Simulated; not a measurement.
# Rb6Zn: what a guessed cell relaxes into

The task: take a trial cell of Rb6Zn to zero force and stress.

Method: DFT PBE, scalar-relativistic, plane waves, PAW.

1 further run of the same task is left out (it didn't finish).

**1. Starting point**

Symmetry: Pm-3m, No. 221, cubic system. Conventional cell: a = 6.329 Å, b = 6.329 Å, c = 6.329 Å, α = 90.00°, β = 90.00°, γ = 90.00°. Rb (site symmetry 4mm) has 5 Rb at 2.52 to 2.69 Å in its first shell of neighbours.

Structure file:

```cif
data_structure
_symmetry_space_group_name_H-M 'Pm-3m'
_symmetry_Int_Tables_number 221
_cell_length_a 6.3286
_cell_length_b 6.3286
_cell_length_c 6.3286
_cell_angle_alpha 90.000
_cell_angle_beta 90.000
_cell_angle_gamma 90.000
_cell_volume 253.47
loop_
_atom_site_label
_atom_site_type_symbol
_atom_site_symmetry_multiplicity
_atom_site_Wyckoff_symbol
_atom_site_fract_x
_atom_site_fract_y
_atom_site_fract_z
_atom_site_occupancy
Rb1 Rb 6 f 0.19895 0.50000 0.50000 1
Zn1 Zn 1 a 0.00000 0.00000 0.00000 1
```

Recipe of the guess: species swapped into a database cell of GdB6 (Pm-3m, No. 221), with Zn on the Gd sites and Rb on the B sites. Its size is a rough estimate.

**2. The guess as it stands, on a coarse mesh**

input.yaml

```yaml
crystal:
  lattice:
    - [6.32862569, 0.0, 0.0]
    - [0.0, 6.32862569, 0.0]
    - [0.0, 0.0, 6.32862569]
  atoms:
    - { symbol: Rb, position: [0.19894928, 0.5, 0.5] }
    - { symbol: Rb, position: [0.5, 0.5, 0.80105072] }
    - { symbol: Rb, position: [0.5, 0.5, 0.19894928] }
    - { symbol: Rb, position: [0.5, 0.19894928, 0.5] }
    - { symbol: Rb, position: [0.5, 0.80105072, 0.5] }
    - { symbol: Rb, position: [0.80105072, 0.5, 0.5] }
    - { symbol: Zn, position: [0.0, 0.0, 0.0] }
basis:
  ecutwfc: 420
kpoints:
  mp_grid: { grid: [4, 4, 4] }
hamiltonian:
  xc: pbe
scf:
  occupations: { method: gaussian, width: 0.1 }
  lower_state_search: "off"
output:
  forces: true
  stress: true
  eigenvalues: true
```

Launch:

```
> dft run input.yaml --threads 1 --pin off --max-ram 2560MiB --backend cpu --events-out ev --progress --plain --runs-dir out
```

Standard output (excerpt; [...] marks lines left out):

```text
[...]
SCF converged after 25 iterations
Free energy (F): -22903.318581 eV
[...]
E sigma→0 (E₀):  -22903.302058 eV
Entropy (-TS):   -0.033047 eV (-4.721 meV/atom)
Fermi energy:    6.895977 eV
[...]
--- Forces (eV/Å), atoms counted from 1 ---
  atom   1  Rb    -1.46684608     0.00000000     0.00000000
  atom   2  Rb     0.00000000     0.00000000     1.46684608
  atom   3  Rb     0.00000000     0.00000000    -1.46684608
  atom   4  Rb    -0.00000000    -1.46684608     0.00000000
  atom   5  Rb     0.00000000     1.46684608     0.00000000
  atom   6  Rb     1.46684608    -0.00000000     0.00000000
  atom   7  Zn     0.00000000    -0.00000000     0.00000000
[...]
--- Stress (GPa, compression-positive) ---
       18.050204       0.000000      -0.000000
       -0.000000      18.050204       0.000000
        0.000000       0.000000      18.050204
  P = ⅓ Tr σ = 18.0502 GPa (180.502 kbar)
--- Band table (eV; the first three rows and the last of 10) ---
[...]
```

Wall time 24 s (1 thread of Intel Xeon Platinum 8259CL at 2.50GHz (Skylake/Cascade Lake), shared host); peak memory 0.52 GiB.

Read-out: pressure 18.1 GPa, largest force 1.47 eV/Å, gap on this mesh none (metal). A guess like this is first relaxed loosely on the coarse mesh.

**3. Rough relaxation on the coarse mesh**

Changes to input.yaml since step 2:

```diff
@@ -26 +26,6 @@
   eigenvalues: true
+relax:
+  adjacent_minimum: "off"
+  f_tol: 0.04
+  max_steps: 70
+  cell: { stress_tol: 0.4 }
```

Launch:

```
> dft run input.yaml --threads 1 --pin off --max-ram 2560MiB --backend cpu --events-out ev --progress --plain --runs-dir out
```

Standard output:

```text
Warning: RAYON_NUM_THREADS=1 ignored (pool sized by the plan → 1); use --threads N
Engine: dft, x86_64-unknown-linux-gnu
Pseudopotentials: kind: paw
Pseudopotential: Rb, paw, valence charge 9, recommended cutoff 420 eV (normal), Rb.paw
Pseudopotential: Zn, paw, valence charge 12, recommended cutoff 420 eV (normal), Zn.paw
Functional definition: PBE
  parameter kappa = 0.804
  parameter beta = 0.06672455060314922
  exchange = pbe_x(kappa = kappa, mu = beta*pi^2/3)
  correlation = pbe_c(beta = beta)
Crystal: 7 atoms, lattice volume = 253.471 Å³
Basis set: ecut = 420 eV, 4945 PW (Γ), exchange–correlation on 90×90×90 points (8 copies of the dense FFT grid, shifted against one another)
Bands: 40, of which v1, the nominal top of the filled ones, is band 33 counted from 1 (32 counted from 0)
Symmetry: 48 space group operations
Space group: Pm-3m (ITA 221), of the structure as read, at distance tolerance 6.3e-5 Å
k-points: 10 of 64
Non-local potential: Rb, projectors of the file, l = 0: 3, l = 1: 2, l = 2: 2
Non-local potential: Zn, projectors of the file, l = 0: 2, l = 1: 2, l = 2: 3, l = 3: 1
PAW form: soft (Blöchl's): semilocal exchange-correlation on the pseudo side does not see the compensation charge
PAW one-centre angular grid: Rb, 110 points (default); XC on 64 Gauss nodes
PAW one-centre angular grid: Zn, 590 points (default); XC on 64 Gauss nodes
Initial density: superposition of atomic densities (neutral atoms: chi_scale 0, normalization atom), corrected by the library's trained network
Initial wavefunctions: pseudopotential atomic-orbital guess
Functional: x = pbe(κ = 0.804, μ = 0.2195149727645171), c = pbe(β = 0.06672455060314922)
SCF iter   1: F=—  HF=-23778.674293 eV  |F-HF|=—  |Δ(HF+E_count)|=         —  Δρ=5.73e-1  dr2=2.50e3  ethr=1.77e-3  ⟨swp⟩=23.0  Hψ=4524  notcnv=0  defer=1
preconditioner: auto → LDOS  [metal: Δε(μ)=0.015 eV  Ē_g=2.929 eV  σ=0.100 eV  W_gap=0.09  n_scr=32 (ndim 8)  ℏωp=9.9 eV  f_vac=0.335  D(μ)=11.34/eV (n_scr^D=92)  β→1.0]
SCF iter   2: F=—  HF=-28890.669015 eV  |F-HF|=—  |Δ(HF+E_count)|=    5.11e3  Δρ=2.51e0  dr2=3.14e4  ethr=1.77e-3  ⟨swp⟩=33.8  Hψ=13768  notcnv=0  defer=50  recentre
SCF iter   3: F=—  HF=-23006.740760 eV  |F-HF|=—  |Δ(HF+E_count)|=    5.88e3  Δρ=3.76e-1  dr2=2.28e2  ethr=1.77e-3  ⟨swp⟩=19.4  Hψ=8678  notcnv=0  defer=42
SCF iter   4: F=—  HF=-22973.726757 eV  |F-HF|=—  |Δ(HF+E_count)|=    3.30e1  Δρ=6.84e-1  dr2=1.27e3  ethr=1.77e-3  ⟨swp⟩=15.8  Hψ=4707  notcnv=0  defer=32  recentre
SCF iter   5: F=—  HF=-22938.961034 eV  |F-HF|=—  |Δ(HF+E_count)|=    3.48e1  Δρ=2.28e-1  dr2=1.44e2  ethr=1.77e-3  ⟨swp⟩=11.5  Hψ=3458  notcnv=0  defer=12
SCF iter   6: F=—  HF=-22916.079267 eV  |F-HF|=—  |Δ(HF+E_count)|=    2.29e1  Δρ=2.07e-1  dr2=5.01e1  ethr=1.77e-3  ⟨swp⟩=11.0  Hψ=1885  notcnv=0  defer=24
SCF iter   7: F=—  HF=-22928.284109 eV  |F-HF|=—  |Δ(HF+E_count)|=    1.22e1  Δρ=1.16e-1  dr2=1.13e2  ethr=1.77e-3  ⟨swp⟩=7.9  Hψ=1897  notcnv=0  defer=15
SCF iter   8: F=—  HF=-22910.970749 eV  |F-HF|=—  |Δ(HF+E_count)|=    1.73e1  Δρ=5.37e-2  dr2=2.88e1  ethr=1.77e-3  ⟨swp⟩=8.3  Hψ=1194  notcnv=0  defer=21
SCF iter   9: F=—  HF=-22990.807861 eV  |F-HF|=—  |Δ(HF+E_count)|=    7.98e1  Δρ=8.46e-1  dr2=1.41e3  ethr=1.77e-3  ⟨swp⟩=10.5  Hψ=1941  notcnv=0  defer=26  recentre
SCF iter  10: F=—  HF=-22905.957482 eV  |F-HF|=—  |Δ(HF+E_count)|=    8.49e1  Δρ=7.30e-2  dr2=1.09e1  ethr=1.77e-3  ⟨swp⟩=5.6  Hψ=1366  notcnv=0  defer=5
SCF iter  11: F=—  HF=-22908.534018 eV  |F-HF|=—  |Δ(HF+E_count)|=    2.58e0  Δρ=9.26e-2  dr2=2.00e1  ethr=1.77e-3  ⟨swp⟩=3.7  Hψ=793  notcnv=0  defer=16
SCF iter  12: F=—  HF=-22908.834337 eV  |F-HF|=—  |Δ(HF+E_count)|=   3.00e-1  Δρ=8.87e-2  dr2=2.01e1  ethr=1.77e-3  ⟨swp⟩=2.5  Hψ=515  notcnv=0  defer=11
SCF iter  13: F=—  HF=-22907.104644 eV  |F-HF|=—  |Δ(HF+E_count)|=    1.73e0  Δρ=7.51e-2  dr2=1.36e1  ethr=1.77e-3  ⟨swp⟩=3.4  Hψ=704  notcnv=0  defer=11
SCF iter  14: F=—  HF=-22905.084421 eV  |F-HF|=—  |Δ(HF+E_count)|=    2.02e0  Δρ=5.02e-2  dr2=6.35e0  ethr=1.77e-3  ⟨swp⟩=3.5  Hψ=638  notcnv=0  defer=12
SCF iter  15: F=—  HF=-22904.111989 eV  |F-HF|=—  |Δ(HF+E_count)|=   9.72e-1  Δρ=3.22e-2  dr2=2.85e0  ethr=1.77e-3  ⟨swp⟩=3.2  Hψ=600  notcnv=0  defer=16
SCF iter  16: F=—  HF=-22903.584789 eV  |F-HF|=—  |Δ(HF+E_count)|=   5.27e-1  Δρ=1.84e-2  dr2=9.67e-1  ethr=1.77e-3  ⟨swp⟩=3.1  Hψ=588  notcnv=0  defer=17
SCF iter  17: F=—  HF=-22903.319885 eV  |F-HF|=—  |Δ(HF+E_count)|=   2.65e-1  Δρ=2.82e-3  dr2=1.04e-2  ethr=1.47e-3  ⟨swp⟩=3.5  Hψ=605  notcnv=0  defer=17
SCF iter  18: F=—  HF=-22903.319699 eV  |F-HF|=—  |Δ(HF+E_count)|=   1.86e-4  Δρ=1.29e-3  dr2=2.92e-3  ethr=1.57e-5  ⟨swp⟩=2.9  Hψ=566  notcnv=0  defer=16
SCF iter  19: F=—  HF=-22903.318898 eV  |F-HF|=—  |Δ(HF+E_count)|=   8.01e-4  Δρ=4.62e-4  dr2=3.51e-4  ethr=4.42e-6  ⟨swp⟩=2.1  Hψ=483  notcnv=0  defer=16
SCF iter  20: F=—  HF=-22903.318883 eV  |F-HF|=—  |Δ(HF+E_count)|=   1.54e-5  Δρ=1.33e-4  dr2=4.11e-5  ethr=5.33e-7  ⟨swp⟩=2.1  Hψ=471  notcnv=0  defer=16
SCF iter  21: F=—  HF=-22903.318581 eV  |F-HF|=—  |Δ(HF+E_count)|=   3.02e-4  Δρ=2.00e-5  dr2=9.15e-7  ethr=6.23e-8  ⟨swp⟩=2.4  Hψ=561  notcnv=0  defer=16
SCF iter  22: F=-22903.318581 eV  HF=-22903.318581 eV  |F-HF|=7.09e-9  |Δ(HF+E_count)|=   4.92e-7  Δρ=5.95e-6  dr2=8.90e-8  ethr=1.52e-10  ⟨swp⟩=16.1  Hψ=3151  notcnv=0
SCF 1 converged in 22 iterations: F = -22903.318581 eV  dr2 = 8.90e-8
relax step   1: F+E_penalty+E_count = -22903.31858125 eV  Δ(F+E_penalty+E_count) = +0.000e0 eV  max|allowed force component| = 1.467e0 eV/Å  Δτ_max = 0.0000 Å  P = +18.050 GPa  Ω = 253.471 Å³  (22 SCF iters, dr2 threshold 1.00e-7 eV, accepted)
[... from here on, the SCF cycles and remarks between the steps are left out ...]
relax step   2: F+E_penalty+E_count = -22906.82595007 eV  Δ(F+E_penalty+E_count) = -3.507e0 eV  max|allowed force component| = 6.542e-1 eV/Å  Δτ_max = 0.0459 Å  P = +11.410 GPa  Ω = 292.410 Å³  energy of the carried Pulay correction = -1.645e-3 eV  (9 SCF iters, dr2 threshold 7.00e-7 eV, accepted)
relax step   3: F+E_penalty+E_count = -22909.38343857 eV  Δ(F+E_penalty+E_count) = -2.557e0 eV  max|allowed force component| = 1.776e-1 eV/Å  Δτ_max = 0.0002 Å  P = +8.164 GPa  Ω = 335.113 Å³  energy of the carried Pulay correction = -3.202e-3 eV  (8 SCF iters, dr2 threshold 7.00e-7 eV, accepted)
relax step   4: F+E_penalty+E_count = -22911.40366246 eV  Δ(F+E_penalty+E_count) = -2.020e0 eV  max|allowed force component| = 9.849e-2 eV/Å  Δτ_max = 0.0073 Å  P = +6.134 GPa  Ω = 380.842 Å³  energy of the carried Pulay correction = -4.641e-3 eV  (8 SCF iters, dr2 threshold 7.00e-7 eV, accepted)
relax step   5: F+E_penalty+E_count = -22913.09900019 eV  Δ(F+E_penalty+E_count) = -1.695e0 eV  max|allowed force component| = 8.200e-2 eV/Å  Δτ_max = 0.0198 Å  P = +4.493 GPa  Ω = 431.571 Å³  energy of the carried Pulay correction = -6.020e-3 eV  (9 SCF iters, dr2 threshold 7.00e-7 eV, accepted)
relax step   6: F+E_penalty+E_count = -22914.34018770 eV  Δ(F+E_penalty+E_count) = -1.241e0 eV  max|allowed force component| = 1.310e-2 eV/Å  Δτ_max = 0.0200 Å  P = +2.726 GPa  Ω = 486.618 Å³  energy of the carried Pulay correction = -7.312e-3 eV  (8 SCF iters, dr2 threshold 7.00e-7 eV, accepted)
relax step   7: F+E_penalty+E_count = -22915.00376903 eV  Δ(F+E_penalty+E_count) = -6.636e-1 eV  max|allowed force component| = 8.490e-2 eV/Å  Δτ_max = 0.0141 Å  P = +0.900 GPa  Ω = 546.164 Å³  energy of the carried Pulay correction = -8.521e-3 eV  (8 SCF iters, dr2 threshold 7.00e-7 eV, accepted)
relax step   8: F+E_penalty+E_count = -22915.08756787 eV  Δ(F+E_penalty+E_count) = -8.380e-2 eV  max|allowed force component| = 2.732e-2 eV/Å  Δτ_max = 0.0077 Å  P = -0.122 GPa  Ω = 580.659 Å³  energy of the carried Pulay correction = -9.148e-3 eV  (8 SCF iters, dr2 threshold 7.00e-7 eV, accepted)
relax step   9: F+E_penalty+E_count = -22916.61814381 eV  Δ(F+E_penalty+E_count) = -1.531e0 eV  max|allowed force component| = 2.601e-2 eV/Å  Δτ_max = 0.0000 Å  P = +2.608 GPa  Ω = 580.659 Å³  stress off target by 2.61e0 GPa  SCF on the basis re-selected at this cell (its energy is not comparable with the rows above)  (11 SCF iters)
relax step  10: F+E_penalty+E_count = -22917.55316460 eV  Δ(F+E_penalty+E_count) = -9.350e-1 eV  max|allowed force component| = 2.173e-1 eV/Å  Δτ_max = 0.0233 Å  P = +1.987 GPa  Ω = 647.417 Å³  energy of the carried Pulay correction = -1.090e-3 eV  (8 SCF iters, dr2 threshold 7.00e-7 eV, accepted)
relax step  11: F+E_penalty+E_count = -22918.34857928 eV  Δ(F+E_penalty+E_count) = -7.954e-1 eV  max|allowed force component| = 1.362e-1 eV/Å  Δτ_max = 0.0127 Å  P = +1.429 GPa  Ω = 721.091 Å³  energy of the carried Pulay correction = -2.850e-3 eV  (7 SCF iters, dr2 threshold 7.00e-7 eV, accepted)
relax step  12: F+E_penalty+E_count = -22918.94194997 eV  Δ(F+E_penalty+E_count) = -5.934e-1 eV  max|allowed force component| = 6.331e-2 eV/Å  Δτ_max = 0.0182 Å  P = +1.009 GPa  Ω = 798.002 Å³  energy of the carried Pulay correction = -4.558e-3 eV  (7 SCF iters, dr2 threshold 7.00e-7 eV, accepted)
relax step  13: F+E_penalty+E_count = -22919.37601688 eV  Δ(F+E_penalty+E_count) = -4.341e-1 eV  max|allowed force component| = 8.158e-2 eV/Å  Δτ_max = 0.0064 Å  P = +0.640 GPa  Ω = 882.491 Å³  energy of the carried Pulay correction = -6.145e-3 eV  (7 SCF iters, dr2 threshold 7.00e-7 eV, accepted)
relax step  14: F+E_penalty+E_count = -22919.64908379 eV  Δ(F+E_penalty+E_count) = -2.731e-1 eV  max|allowed force component| = 4.347e-2 eV/Å  Δτ_max = 0.0180 Å  P = +0.302 GPa  Ω = 972.743 Å³  energy of the carried Pulay correction = -7.581e-3 eV  (7 SCF iters, dr2 threshold 7.00e-7 eV, accepted)
relax step  15: F+E_penalty+E_count = -22919.72842049 eV  Δ(F+E_penalty+E_count) = -7.934e-2 eV  max|allowed force component| = 2.264e-3 eV/Å  Δτ_max = 0.0216 Å  P = -0.034 GPa  Ω = 1063.615 Å³  energy of the carried Pulay correction = -8.819e-3 eV  (7 SCF iters, dr2 threshold 1.18e-7 eV, accepted)
relax step  16: F+E_penalty+E_count = -22919.99951883 eV  Δ(F+E_penalty+E_count) = -2.711e-1 eV  max|allowed force component| = 2.201e-3 eV/Å  Δτ_max = 0.0000 Å  P = +0.343 GPa  Ω = 1063.615 Å³  stress off target by 3.43e-1 GPa  SCF on the basis re-selected at this cell (its energy is not comparable with the rows above)  (10 SCF iters)
basis re-selected at this cell: Δ(F+E_penalty+E_count) = -2.711e-1 eV, ΔP = +0.376 GPa vs the last step (what re-selecting the basis moved, of the pressure what is left beyond the Pulay correction that the steps carried, after the strain that the cell walked since its last selection, with what the two solves' SCF thresholds leave and, on support functions, any second-order correction that the steps lacked; it is no measure of the basis error at this ecutwfc). The dense FFT grid was sized anew with the basis: this SCF ran on 72×72×72 points, the steps before it on 60×60×60, so part of this shift can come from that change (see relax.cell in the input reference). This SCF's stress stands 3.43e-1 GPa from its target on what of the cell is left free (relax.cell.stress_tol is 4.00e-1 GPa) and its largest allowed force component is 2.20e-3 eV/Å (relax.f_tol is 4.00e-2 eV/Å): within both
SCF converged after 10 iterations
Free energy (F): -22919.999519 eV
Harris-Foulkes:  -22919.999519 eV  (|F-HF|=1.08e-9)
Internal energy: -22919.970359 eV  (E = F + TS)
E sigma→0 (E₀):  -22919.984939 eV
Entropy (-TS):   -0.029160 eV (-4.166 meV/atom)
Fermi energy:    0.040312 eV
--- Per-component energies (eV) ---
  E_band       = -907.966630
  E_kinetic    = 1272.616051
  E_local      = -8344.027184  (includes V_loc(G=0)·N_el)
  E_nonlocal   = 1656.403851
  E_hartree    = 2990.433789
  E_xc         = -909.328563
  E_vxc        = -857.864462  (∫ρ·V_xc dr)
  E_paw        = -17534.410434  (= ΣΔE_a)
  E_vpaw       = -615.963112  (= ΣTr[D̂ρ^β])
  E_aug_tail   = -0.000366  (compensation charges beyond the density's cutoff)
  E_ewald      = -2051.657503
  E_smearing   = -0.029160  (= −TS)
  E_closure    = 0.000000  (closes the sum)
  Σ components = -22919.999519   (vs F -22919.999519, Δ=0.00e0)
--- Forces (eV/Å), atoms counted from 1 ---
  atom   1  Rb    -0.00220061    -0.00000000     0.00000000
  atom   2  Rb     0.00000000     0.00000000     0.00220061
  atom   3  Rb    -0.00000000    -0.00000000    -0.00220061
  atom   4  Rb     0.00000000    -0.00220061     0.00000000
  atom   5  Rb    -0.00000000     0.00220061    -0.00000000
  atom   6  Rb     0.00220061     0.00000000    -0.00000000
  atom   7  Zn     0.00000000     0.00000000     0.00000000
  max |Σ_I F_I| component: 5.93e-18 eV/Å
--- Stress (GPa, compression-positive) ---
        0.342683      -0.000000       0.000000
       -0.000000       0.342683       0.000000
        0.000000       0.000000       0.342683
  P = ⅓ Tr σ = 0.3427 GPa (3.427 kbar)
--- Band table (eV; the first three rows and the last of 10) ---
  k-point 0: bands = ["-29.1299", "-29.1193", "-29.1193", "-29.1054", "-29.1054", "-29.1054", "-13.4406", "-13.3069", "-13.3069", "-13.2486", "-13.2486", "-13.2486", "-13.2349", "-13.2349", "-13.2349", "-13.2114", "-13.2114", "-13.2114", "-13.1444", "-13.1444", "-13.1444", "-13.0828", "-13.0828", "-13.0828", "-7.3377", "-7.3377", "-7.3377", "-7.3377", "-7.3377", "-3.2007", "-1.4181", "0.3895", "0.3895", "0.3895", "0.4007", "0.4007", "0.7120", "1.3791", "1.3791", "1.3791"]
[... 3 lines left out ...]
--- Relaxed structure (14 steps of the walk, 14 accepted, 2 SCFs on fresh bases) ---
  F+E_penalty+E_count = -22919.99951883 eV   max|allowed force component| = 2.201e-3 eV/Å   (the final SCF, on the basis selected at the relaxed cell)
  cell:  # Å, volume = 1063.6149 Å³
    - [10.207705672508391, -8.18319608662035e-33, 5.9061851627875215e-33]
    - [-1.5330201739619862e-32, 10.207705672508391, 5.135813185032629e-34]
    - [1.0528417029316886e-32, 1.0271626370065257e-33, 10.207705672508391]
  atoms:
    - { symbol: Rb, position: [0.19167368510645144, 0.5000000000000001, 0.5000000000000001] }
    - { symbol: Rb, position: [0.5000000000000001, 0.5000000000000001, 0.8083263148935488] }
    - { symbol: Rb, position: [0.5000000000000001, 0.5000000000000001, 0.19167368510645147] }
    - { symbol: Rb, position: [0.5000000000000001, 0.19167368510645147, 0.5000000000000001] }
    - { symbol: Rb, position: [0.5000000000000001, 0.8083263148935488, 0.5000000000000001] }
    - { symbol: Rb, position: [0.8083263148935488, 0.5000000000000001, 0.5000000000000001] }
    - { symbol: Zn, position: [4.509312359104753e-19, 6.461104275732191e-19, 7.831641546342053e-19] }
```

Run time: 4 min. Hardware: 1 thread of Intel Xeon Platinum 8259CL at 2.50GHz (Skylake/Cascade Lake), shared host; peak memory 1.1 GiB.

Step by step:

```
step  energy from step 1 (eV/cell)  largest force component (eV/Å)  pressure (GPa)  volume (Å³)
   1                        0.0000                          1.4666           18.05       253.47
   2                       -3.5074                          0.6542           11.41       292.41
   3                       -6.0649                          0.1776            8.16       335.11
   4                       -8.0851                          0.0985            6.13       380.84
   5                       -9.7804                          0.0820            4.49       431.57
   6                      -11.0216                          0.0131            2.73       486.62
   7                      -11.6852                          0.0849            0.90       546.16
   8                      -11.7690                          0.0273           -0.12       580.66
   9                      -13.2996                          0.0260            2.61       580.66
  10                      -14.2346                          0.2173            1.99       647.42
  11                      -15.0300                          0.1362            1.43       721.09
  12                      -15.6234                          0.0633            1.01       798.00
  13                      -16.0574                          0.0816            0.64       882.49
  14                      -16.3305                          0.0435            0.30       972.74
  15                      -16.4098                          0.0023           -0.03      1063.62
  16                      -16.6809                          0.0022            0.34      1063.62
```

Step 1 is the start. Steps 9, 16 each repeat the geometry before them on a plane-wave basis chosen anew, so the energy can jump there without any move.

|  | before | after | change |
| --- | --- | --- | --- |
| a (Å) | 6.329 | 10.208 | +61.3 % |
| b (Å) | 6.329 | 10.208 | +61.3 % |
| c (Å) | 6.329 | 10.208 | +61.3 % |
| volume (Å³/atom) | 36.21 | 151.94 | +319.6 % |
| shortest distance (Å) | 2.518 | 3.913 | +55.4 % |
| space group (0.01 Å) | Pm-3m | Pm-3m | same |

Forces and stress were held to the start's 48 operations: a distortion of lower symmetry was not tested.

(Part 1 of 3 ends here.)
